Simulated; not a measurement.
# MoHO (quartet): PBE, r2SCAN, PBE0, B3LYP, BHLYP, wB97M-V, B2PLYP over vertical spin and charge gaps, def2-TZVPP, part 2 of 3


## 16. PBE0, charge 1, quintet

Contents of in.yaml:

```yaml
crystal:
  periodic: [false, false, false]
  atoms:
    - {symbol: Mo, position_ang: [0.000000, -0.034652, 0.225883]}
    - {symbol: O, position_ang: [0.000000, 0.119816, -1.430599]}
    - {symbol: H, position_ang: [0.000000, 1.396431, 1.207924]}
basis:
  gaussian: {orbitals: def2-TZVPP}
total_charge: 1
magnetization: {spin_polarized: true, initial_magnetization: 4}
hamiltonian: {xc: {name: PBE0}}
output: {orbitals: {seedname: orbitals}}
```

Launch:

```sh
$ dft run in.yaml --threads 2 --pin off --events-out ev --progress --plain --max-ram 24576MiB --backend cuda --devices 0, --max-vram 18GiB
```

Standard output (excerpt; [...] marks lines left out):

```text
Functional definition: PBE0
  name "PBE0"
  cite "Adamo & Barone, J. Chem. Phys. 110, 6158 (1999) doi:10.1063/1.478522"
  cite "Perdew, Burke & Ernzerhof, Phys. Rev. Lett. 77, 3865 (1996) doi:10.1103/PhysRevLett.77.3865"
  parent pbe
[...]
579 factors; their error is unknown
[...]
mean field -3905.50345530 eV, -143.5246047368 hartree, gradient 9.7e-6 eV, S^2 6.030269; 4 other end points of the search recorded, 0 dependent functions left out
reference -3905.50348470 eV, -143.5246058172 hartree; 13, 9 occupied and 88, 92 virtual orbitals, 579 factors
Total energy: -3905.50348470 eV, -143.5246058172 hartree
```

Wall time 11 s (1 × H100 (card shared with other runs) with 2 threads of AMD EPYC 7R13, shared host); peak host memory 0.77 GiB.

From the report: ⟨S²⟩ of the determinant 6.030 (pure quintet: 6.00).

From charge 0, quartet: +10.875 eV.

## 17. B3LYP, charge 0, quartet

in.yaml, as its differences from that of step 16:

```diff
@@ -8,5 +8,3 @@
   gaussian: {orbitals: def2-TZVPP}
-total_charge: 1
-magnetization: {spin_polarized: true, initial_magnetization: 4}
-hamiltonian: {xc: {name: PBE0}}
-output: {orbitals: {seedname: orbitals}}
+magnetization: {spin_polarized: true, initial_magnetization: 3}
+hamiltonian: {xc: {name: B3LYP}}
```

Launched as before.

Standard output (excerpt; [...] marks lines left out):

```text
Functional definition: B3LYP
  name "B3LYP"
  cite "Stephens, Devlin, Chabalowski & Frisch, J. Phys. Chem. 98, 11623 (1994) doi:10.1021/j100096a001"
  cite "Becke, Phys. Rev. A 38, 3098 (1988) doi:10.1103/PhysRevA.38.3098"
  cite "Lee, Yang & Parr, Phys. Rev. B 37, 785 (1988) doi:10.1103/PhysRevB.37.785"
  cite "Vosko, Wilk & Nusair, Can. J. Phys. 58, 1200 (1980) doi:10.1139/p80-159"
[...]
572 factors; their error is unknown
[...]
mean field -3919.60308206 eV, -144.0427564633 hartree, gradient 3.1e-5 eV, S^2 3.770837; 1 other end points of the search recorded, 0 dependent functions left out
reference -3919.60330501 eV, -144.0427646565 hartree; 13, 10 occupied and 88, 91 virtual orbitals, 572 factors
Total energy: -3919.60330501 eV, -144.0427646565 hartree
```

It took 6.5 s on 1 × H100 (card shared with other runs) with 2 threads of AMD EPYC 7R13, shared host; peak host memory 0.77 GiB.

From the report: ⟨S²⟩ of the determinant 3.771 (pure quartet: 3.75).

## 18. B3LYP, charge 0, doublet

in.yaml, as its differences from that of step 17:

```diff
@@ -8,3 +8,3 @@
   gaussian: {orbitals: def2-TZVPP}
-magnetization: {spin_polarized: true, initial_magnetization: 3}
+magnetization: {spin_polarized: true, initial_magnetization: 1}
 hamiltonian: {xc: {name: B3LYP}}
```

Same command.

Standard output (excerpt; [...] marks lines left out):

```text
Functional definition: B3LYP
  name "B3LYP"
  cite "Stephens, Devlin, Chabalowski & Frisch, J. Phys. Chem. 98, 11623 (1994) doi:10.1021/j100096a001"
  cite "Becke, Phys. Rev. A 38, 3098 (1988) doi:10.1103/PhysRevA.38.3098"
  cite "Lee, Yang & Parr, Phys. Rev. B 37, 785 (1988) doi:10.1103/PhysRevB.37.785"
  cite "Vosko, Wilk & Nusair, Can. J. Phys. 58, 1200 (1980) doi:10.1139/p80-159"
[...]
572 factors; their error is unknown
[...]
mean field -3919.23192501 eV, -144.0291166934 hartree, gradient 3.1e-6 eV, S^2 1.492973; 10 other end points of the search recorded, 0 dependent functions left out
reference -3919.23214588 eV, -144.0291248100 hartree; 12, 11 occupied and 89, 90 virtual orbitals, 572 factors
Total energy: -3919.23214588 eV, -144.0291248100 hartree
```

Run time: 20 s. Hardware: 1 × H100 (card shared with other runs) with 2 threads of AMD EPYC 7R13, shared host; peak host memory 0.78 GiB.

From the report: ⟨S²⟩ of the determinant 1.493 (pure doublet: 0.75). The determinant is far from a pure spin state, so its energy mixes those of several spin states (harmless only where they are near-degenerate, as at dissociation).

From charge 0, quartet: +0.371 eV.

## 19. B3LYP, charge 0, sextet

in.yaml, as its differences from that of step 18:

```diff
@@ -8,3 +8,3 @@
   gaussian: {orbitals: def2-TZVPP}
-magnetization: {spin_polarized: true, initial_magnetization: 1}
+magnetization: {spin_polarized: true, initial_magnetization: 5}
 hamiltonian: {xc: {name: B3LYP}}
```

Launched as before.

Standard output (excerpt; [...] marks lines left out):

```text
Functional definition: B3LYP
  name "B3LYP"
  cite "Stephens, Devlin, Chabalowski & Frisch, J. Phys. Chem. 98, 11623 (1994) doi:10.1021/j100096a001"
  cite "Becke, Phys. Rev. A 38, 3098 (1988) doi:10.1103/PhysRevA.38.3098"
  cite "Lee, Yang & Parr, Phys. Rev. B 37, 785 (1988) doi:10.1103/PhysRevB.37.785"
  cite "Vosko, Wilk & Nusair, Can. J. Phys. 58, 1200 (1980) doi:10.1139/p80-159"
[...]
572 factors; their error is unknown
[...]
mean field -3915.79594127 eV, -143.9028466200 hartree, gradient 2.1e-5 eV, S^2 8.760587; 5 other end points of the search recorded, 0 dependent functions left out
reference -3915.79616428 eV, -143.9028548151 hartree; 14, 9 occupied and 87, 92 virtual orbitals, 572 factors
Total energy: -3915.79616428 eV, -143.9028548151 hartree
```

Run time: 12 s. Hardware: 1 × H100 (card shared with other runs) with 2 threads of AMD EPYC 7R13, shared host; peak host memory 0.78 GiB.

From the report: ⟨S²⟩ of the determinant 8.761 (pure sextet: 8.75).

From charge 0, quartet: +3.807 eV.

## 20. B3LYP, charge 1, triplet

in.yaml, as its differences from that of step 19:

```diff
@@ -8,3 +8,4 @@
   gaussian: {orbitals: def2-TZVPP}
-magnetization: {spin_polarized: true, initial_magnetization: 5}
+total_charge: 1
+magnetization: {spin_polarized: true, initial_magnetization: 2}
 hamiltonian: {xc: {name: B3LYP}}
```

Launched as before.

Standard output (excerpt; [...] marks lines left out):

```text
Functional definition: B3LYP
  name "B3LYP"
  cite "Stephens, Devlin, Chabalowski & Frisch, J. Phys. Chem. 98, 11623 (1994) doi:10.1021/j100096a001"
  cite "Becke, Phys. Rev. A 38, 3098 (1988) doi:10.1103/PhysRevA.38.3098"
  cite "Lee, Yang & Parr, Phys. Rev. B 37, 785 (1988) doi:10.1103/PhysRevB.37.785"
  cite "Vosko, Wilk & Nusair, Can. J. Phys. 58, 1200 (1980) doi:10.1139/p80-159"
[...]
572 factors; their error is unknown
[...]
mean field -3911.44372072 eV, -143.7429054645 hartree, gradient 4.2e-5 eV, S^2 2.034616; 2 other end points of the search recorded, 0 dependent functions left out
reference -3911.44391346 eV, -143.7429125478 hartree; 12, 10 occupied and 89, 91 virtual orbitals, 572 factors
Total energy: -3911.44391346 eV, -143.7429125478 hartree
```

Run time: 11 s. Hardware: 1 × H100 (card shared with other runs) with 2 threads of AMD EPYC 7R13, shared host; peak host memory 0.77 GiB.

From the report: ⟨S²⟩ of the determinant 2.035 (pure triplet: 2.00).

From charge 0, quartet: +8.159 eV.

## 21. B3LYP, charge 1, quintet

in.yaml, as its differences from that of step 20:

```diff
@@ -9,3 +9,3 @@
 total_charge: 1
-magnetization: {spin_polarized: true, initial_magnetization: 2}
+magnetization: {spin_polarized: true, initial_magnetization: 4}
 hamiltonian: {xc: {name: B3LYP}}
```

Same command.

Standard output (excerpt; [...] marks lines left out):

```text
Functional definition: B3LYP
  name "B3LYP"
  cite "Stephens, Devlin, Chabalowski & Frisch, J. Phys. Chem. 98, 11623 (1994) doi:10.1021/j100096a001"
  cite "Becke, Phys. Rev. A 38, 3098 (1988) doi:10.1103/PhysRevA.38.3098"
  cite "Lee, Yang & Parr, Phys. Rev. B 37, 785 (1988) doi:10.1103/PhysRevB.37.785"
  cite "Vosko, Wilk & Nusair, Can. J. Phys. 58, 1200 (1980) doi:10.1139/p80-159"
[...]
572 factors; their error is unknown
[...]
mean field -3908.57059200 eV, -143.6373199317 hartree, gradient 7.3e-6 eV, S^2 6.017423; 5 other end points of the search recorded, 0 dependent functions left out
reference -3908.57078556 eV, -143.6373270448 hartree; 13, 9 occupied and 88, 92 virtual orbitals, 572 factors
Total energy: -3908.57078556 eV, -143.6373270448 hartree
```

It took 14 s on 1 × H100 (card shared with other runs) with 2 threads of AMD EPYC 7R13, shared host; peak host memory 0.77 GiB.

From the report: ⟨S²⟩ of the determinant 6.017 (pure quintet: 6.00).

From charge 0, quartet: +11.033 eV.

## 22. BHLYP, charge 0, quartet

in.yaml, as its differences from that of step 21:

```diff
@@ -8,4 +8,3 @@
   gaussian: {orbitals: def2-TZVPP}
-total_charge: 1
-magnetization: {spin_polarized: true, initial_magnetization: 4}
-hamiltonian: {xc: {name: B3LYP}}
+magnetization: {spin_polarized: true, initial_magnetization: 3}
+hamiltonian: {xc: {name: BHLYP}}
```

Launched as before.

Standard output (excerpt; [...] marks lines left out):

```text
Functional definition: BHLYP
  name "BHLYP"
  cite "Becke, J. Chem. Phys. 98, 1372 (1993) doi:10.1063/1.464304"
  cite "Becke, Phys. Rev. A 38, 3098 (1988) doi:10.1103/PhysRevA.38.3098"
  cite "Lee, Yang & Parr, Phys. Rev. B 37, 785 (1988) doi:10.1103/PhysRevB.37.785"
[...]
656 factors; their error is unknown
[...]
mean field -3914.49876463 eV, -143.8551762576 hartree, gradient 2.6e-5 eV, S^2 3.783617; 1 other end points of the search recorded, 0 dependent functions left out
reference -3914.49891290 eV, -143.8551817062 hartree; 13, 10 occupied and 88, 91 virtual orbitals, 656 factors
Total energy: -3914.49891290 eV, -143.8551817062 hartree
```

It took 4.4 s on 1 × H100 (card shared with other runs) with 2 threads of AMD EPYC 7R13, shared host; peak host memory 0.78 GiB.

From the report: ⟨S²⟩ of the determinant 3.784 (pure quartet: 3.75).

## 23. BHLYP, charge 0, sextet

in.yaml, as its differences from that of step 22:

```diff
@@ -8,3 +8,3 @@
   gaussian: {orbitals: def2-TZVPP}
-magnetization: {spin_polarized: true, initial_magnetization: 3}
+magnetization: {spin_polarized: true, initial_magnetization: 5}
 hamiltonian: {xc: {name: BHLYP}}
```

Same command.

Standard output (excerpt; [...] marks lines left out):

```text
Functional definition: BHLYP
  name "BHLYP"
  cite "Becke, J. Chem. Phys. 98, 1372 (1993) doi:10.1063/1.464304"
  cite "Becke, Phys. Rev. A 38, 3098 (1988) doi:10.1103/PhysRevA.38.3098"
  cite "Lee, Yang & Parr, Phys. Rev. B 37, 785 (1988) doi:10.1103/PhysRevB.37.785"
[...]
656 factors; their error is unknown
[...]
mean field -3910.78435773 eV, -143.7186743219 hartree, gradient 1.2e-5 eV, S^2 8.770546; 5 other end points of the search recorded, 0 dependent functions left out
reference -3910.78450564 eV, -143.7186797575 hartree; 14, 9 occupied and 87, 92 virtual orbitals, 656 factors
Total energy: -3910.78450564 eV, -143.7186797575 hartree
```

It took 9 s on 1 × H100 (card shared with other runs) with 2 threads of AMD EPYC 7R13, shared host; peak host memory 0.78 GiB.

From the report: ⟨S²⟩ of the determinant 8.771 (pure sextet: 8.75).

From charge 0, quartet: +3.714 eV.

## 24. wB97M-V, charge 0, quartet

in.yaml, as its differences from that of step 23:

```diff
@@ -8,3 +8,4 @@
   gaussian: {orbitals: def2-TZVPP}
-magnetization: {spin_polarized: true, initial_magnetization: 5}
-hamiltonian: {xc: {name: BHLYP}}
+magnetization: {spin_polarized: true, initial_magnetization: 3}
+hamiltonian: {xc: {name: wB97M-V}}
+output: {orbitals: {seedname: orbitals}}
```

Launched as before.

Standard output (excerpt; [...] marks lines left out):

```text
Functional definition: wB97M-V
  name "wB97M-V"
  cite "Mardirossian & Head-Gordon, J. Chem. Phys. 144, 214110 (2016) doi:10.1063/1.4952647"
  cite "Becke, J. Chem. Phys. 107, 8554 (1997) doi:10.1063/1.475007"
  cite "Vydrov & Van Voorhis, J. Chem. Phys. 133, 244103 (2010) doi:10.1063/1.3521275"
  # Of w^i u^j: cxij and so on, Table III.
[...]
  gx(w, u) = 1 - cx + cx01*u + cx10*w
[...]
      + integral(e_c_pw_mod_opposite_spin*gos(b97_w_opposite, b97_u_opposite)) + vv10(b, c)
536 factors; their error is unknown
121 factors; integrals over basis functions are off by at most 6.0e-5 eV
[...]
mean field -3915.55664133 eV, -143.8940525093 hartree, gradient 1.7e-5 eV, S^2 3.774179; 1 other end points of the search recorded, 0 dependent functions left out
reference -3915.55669730 eV, -143.8940545660 hartree; 13, 10 occupied and 88, 91 virtual orbitals, 536 factors
Total energy: -3915.55669730 eV, -143.8940545660 hartree
```

Run time: 9.5 s. Hardware: 1 × H100 (card shared with other runs) with 2 threads of AMD EPYC 7R13, shared host; peak host memory 0.88 GiB.

From the report: ⟨S²⟩ of the determinant 3.774 (pure quartet: 3.75).

## 25. wB97M-V, charge 0, doublet

in.yaml, as its differences from that of step 24:

```diff
@@ -8,3 +8,3 @@
   gaussian: {orbitals: def2-TZVPP}
-magnetization: {spin_polarized: true, initial_magnetization: 3}
+magnetization: {spin_polarized: true, initial_magnetization: 1}
 hamiltonian: {xc: {name: wB97M-V}}
```

Same command.

Standard output:

```text
Functional definition: wB97M-V
  name "wB97M-V"
  cite "Mardirossian & Head-Gordon, J. Chem. Phys. 144, 214110 (2016) doi:10.1063/1.4952647"
  cite "Becke, J. Chem. Phys. 107, 8554 (1997) doi:10.1063/1.475007"
  cite "Vydrov & Van Voorhis, J. Chem. Phys. 133, 244103 (2010) doi:10.1063/1.3521275"
  # Of w^i u^j: cxij and so on, Table III.
  parameter omega = 0.3/bohr
  parameter cx = 0.15
  parameter cx01 = 1.007
  parameter cx10 = 0.259
  parameter css00 = 0.443
  parameter css04 = -1.437
  parameter css10 = -4.535
  parameter css20 = -3.390
  parameter css43 = 4.278
  parameter cos00 = 1.000
  parameter cos10 = 1.358
  parameter cos20 = 2.924
  parameter cos21 = -8.812
  parameter cos60 = -1.390
  parameter cos61 = 9.142
  parameter b = 6.0
  parameter c = 0.01
  gx(w, u) = 1 - cx + cx01*u + cx10*w
  gss(w, u) = css00 + css04*u^4 + css10*w + css20*w^2 + css43*w^4*u^3
  gos(w, u) = cos00 + cos10*w + (cos20 + cos21*u)*w^2 + (cos60 + cos61*u)*w^6
  exchange = spin_sum(e_x_unif_sr(omega)*gx(b97_w, b97_u_x)) + cx*exact_x_sr(omega) + exact_x_lr(omega)
  correlation = spin_sum(e_c_pw_mod_same_spin*gss(b97_w, b97_u_same))
      + integral(e_c_pw_mod_opposite_spin*gos(b97_w_opposite, b97_u_opposite)) + vv10(b, c)
536 factors; their error is unknown
121 factors; integrals over basis functions are off by at most 6.0e-5 eV
mean field evaluation 1: about -3908.6860 eV, gradient 4.0e1 eV
mean field evaluation 2: about -3863.3769 eV, gradient 1.2e2 eV
mean field evaluation 4: about -3914.5952 eV, gradient 3.1e0 eV
mean field evaluation 8: about -3914.7757 eV, gradient 5.0e-1 eV
mean field evaluation 16: about -3914.8859 eV, gradient 1.2e-1 eV
mean field evaluation 32: about -3915.0610 eV, gradient 1.7e-5 eV
mean field evaluation 64: about -3915.0250 eV, gradient 9.1e-3 eV
mean field evaluation 96: about -3915.0747 eV, gradient 3.8e-1 eV
mean field evaluation 128: about -3915.0879 eV, gradient 1.4e-1 eV
mean field -3915.11321487 eV, -143.8777568873 hartree, gradient 6.9e-6 eV, S^2 1.407009; 15 other end points of the search recorded, 0 dependent functions left out
reference -3915.11327182 eV, -143.8777589803 hartree; 12, 11 occupied and 89, 90 virtual orbitals, 536 factors
Total energy: -3915.11327182 eV, -143.8777589803 hartree
```

It took 46 s on 1 × H100 (card shared with other runs) with 2 threads of AMD EPYC 7R13, shared host; peak host memory 0.87 GiB.

From the report: ⟨S²⟩ of the determinant 1.407 (pure doublet: 0.75). The determinant is far from a pure spin state, so its energy mixes those of several spin states (harmless only where they are near-degenerate, as at dissociation).

From charge 0, quartet: +0.443 eV.

## 26. wB97M-V, charge 0, sextet

in.yaml, as its differences from that of step 25:

```diff
@@ -8,3 +8,3 @@
   gaussian: {orbitals: def2-TZVPP}
-magnetization: {spin_polarized: true, initial_magnetization: 1}
+magnetization: {spin_polarized: true, initial_magnetization: 5}
 hamiltonian: {xc: {name: wB97M-V}}
```

The command is unchanged.

Standard output (excerpt; [...] marks lines left out):

```text
Functional definition: wB97M-V
  name "wB97M-V"
  cite "Mardirossian & Head-Gordon, J. Chem. Phys. 144, 214110 (2016) doi:10.1063/1.4952647"
  cite "Becke, J. Chem. Phys. 107, 8554 (1997) doi:10.1063/1.475007"
  cite "Vydrov & Van Voorhis, J. Chem. Phys. 133, 244103 (2010) doi:10.1063/1.3521275"
  # Of w^i u^j: cxij and so on, Table III.
[...]
  gx(w, u) = 1 - cx + cx01*u + cx10*w
[...]
      + integral(e_c_pw_mod_opposite_spin*gos(b97_w_opposite, b97_u_opposite)) + vv10(b, c)
536 factors; their error is unknown
121 factors; integrals over basis functions are off by at most 6.0e-5 eV
[...]
mean field -3911.62471814 eV, -143.7495569973 hartree, gradient 1.1e-5 eV, S^2 8.760176; 4 other end points of the search recorded, 0 dependent functions left out
reference -3911.62477198 eV, -143.7495589757 hartree; 14, 9 occupied and 87, 92 virtual orbitals, 536 factors
Total energy: -3911.62477198 eV, -143.7495589757 hartree
```

It took 23 s on 1 × H100 (card shared with other runs) with 2 threads of AMD EPYC 7R13, shared host; peak host memory 0.88 GiB.

From the report: ⟨S²⟩ of the determinant 8.760 (pure sextet: 8.75).

From charge 0, quartet: +3.932 eV.

## 27. wB97M-V, charge 1, triplet

in.yaml, as its differences from that of step 26:

```diff
@@ -8,3 +8,4 @@
   gaussian: {orbitals: def2-TZVPP}
-magnetization: {spin_polarized: true, initial_magnetization: 5}
+total_charge: 1
+magnetization: {spin_polarized: true, initial_magnetization: 2}
 hamiltonian: {xc: {name: wB97M-V}}
```

The command is unchanged.

Standard output (excerpt; [...] marks lines left out):

```text
Functional definition: wB97M-V
  name "wB97M-V"
  cite "Mardirossian & Head-Gordon, J. Chem. Phys. 144, 214110 (2016) doi:10.1063/1.4952647"
  cite "Becke, J. Chem. Phys. 107, 8554 (1997) doi:10.1063/1.475007"
  cite "Vydrov & Van Voorhis, J. Chem. Phys. 133, 244103 (2010) doi:10.1063/1.3521275"
  # Of w^i u^j: cxij and so on, Table III.
[...]
  gx(w, u) = 1 - cx + cx01*u + cx10*w
[...]
      + integral(e_c_pw_mod_opposite_spin*gos(b97_w_opposite, b97_u_opposite)) + vv10(b, c)
536 factors; their error is unknown
121 factors; integrals over basis functions are off by at most 6.0e-5 eV
[...]
mean field -3907.50987238 eV, -143.5983392046 hartree, gradient 5.9e-5 eV, S^2 2.034733; 3 other end points of the search recorded, 0 dependent functions left out
reference -3907.50991100 eV, -143.5983406240 hartree; 12, 10 occupied and 89, 91 virtual orbitals, 536 factors
Total energy: -3907.50991100 eV, -143.5983406240 hartree
```

Run time: 11 s. Hardware: 1 × H100 (card shared with other runs) with 2 threads of AMD EPYC 7R13, shared host; peak host memory 0.87 GiB.

From the report: ⟨S²⟩ of the determinant 2.035 (pure triplet: 2.00).

From charge 0, quartet: +8.047 eV.

[end of part 2 of 3]
